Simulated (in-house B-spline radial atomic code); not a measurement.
**Ag: ionisation energy by several methods**

How far do functionals differ on the ionisation energy of Ag? Each run solves Ag and then the next ion ([Kr] 4d10).

The numbers are computed with in-house B-spline radial atomic code version 1 (scalar-relativistic (X2C), several functionals, spin-polarised; spherical all-electron atom at the radial basis limit), except any that are marked as measured or tabulated.

### 1 The atom as given

```
element       : silver (Z = 47)
charge        : 0
electrons     : 47
configuration : [Kr] 4d10 5s1
nucleus       : Fermi, rms radius 4.545 fm
```

Outer shells as boxes (Hund's rule):

[Kr] 4d10 5s1
```
[Kr] core
4d [↑↓][↑↓][↑↓][↑↓][↑↓]
5s [↑ ]
```

Where spins are not typed, each open shell is filled with up spins first.

### 2 PW91, a GGA

Input settings:

```ini
Z = 47
electrons = 47.0
configuration = [Kr] 4d10 5s1
hamiltonian = x2c
method = pw91,pw91
spin_polarised = True
nucleus = fermi
rms_radius = 4.5454
mass_number = 107
atomic_mass = 106.905091509
speed_of_light = 137.035999084
```

### 3 PBE0, a global hybrid

The settings differ from step 2 so:

```diff
@@ -4,3 +4,3 @@
 hamiltonian = x2c
-method = pw91,pw91
+method = pbe0
 spin_polarised = True
```

### 4 revTPSS, a meta-GGA

The settings differ from step 3 so:

```diff
@@ -4,3 +4,3 @@
 hamiltonian = x2c
-method = pbe0
+method = revtpss,revtpss
 spin_polarised = True
```

### 5 BP86, a GGA

The settings differ from step 4 so:

```diff
@@ -4,3 +4,3 @@
 hamiltonian = x2c
-method = revtpss,revtpss
+method = b88,p86
 spin_polarised = True
```

### 6 B97-1, a global hybrid

The settings differ from step 5 so:

```diff
@@ -4,3 +4,3 @@
 hamiltonian = x2c
-method = b88,p86
+method = b97_1
 spin_polarised = True
```

The tabulated ionisation energy is 7.57623 ± 2.5e-05 eV (measured; NIST Atomic Spectra Database). What does each method give, and which comes nearest?

As calculated:

| method | rung | total energy (hartree) | ΔSCF (eV) | −ε highest (eV) | ΔSCF less tabulated (eV) |
| --- | --- | --- | --- | --- | --- |
| PW91 | GGA | -5315.9034 | 8.015 | 4.802 (5s up) | +0.439 |
| BP86 | GGA | -5316.1105 | 8.099 | 4.907 (5s up) | +0.523 |
| revTPSS | meta-GGA | -5314.3280 | 7.673 | 4.638 (5s up) | +0.097 |
| PBE0 | global hybrid | -5315.1309 | 7.628 | 5.313 (5s up) | +0.052 |
| B97-1 | global hybrid | -5315.2841 | 7.494 | 4.977 (5s up) | -0.082 |

The tabulated ionisation energy is 7.57623 ± 2.5e-05 eV (measured; NIST Atomic Spectra Database). PBE0 comes nearest (+0.052 eV) and BP86 is farthest (+0.523 eV, 6.9 %). Mean absolute error by rung (exchange-only levels left out): GGA 0.48 eV, meta-GGA 0.10 eV, global hybrid 0.07 eV. Relativistic terms that these runs lack can be as large as the gaps between close methods, so the nearest may be so by luck. Spin-orbit coupling is left out. For the semilocal functionals minus the highest level recovers only 60 to 61 % of their own ΔSCF value, a mark of self-interaction.

**Sources of the measured values.**

NIST Atomic Spectra Database reports: ionisation energy of Ag 7.57623 eV.

Time and hardware: 5 timed runs behind this took 0.38 to 0.62 s of wall time each (median 0.55 s), on one thread (processor not recorded).
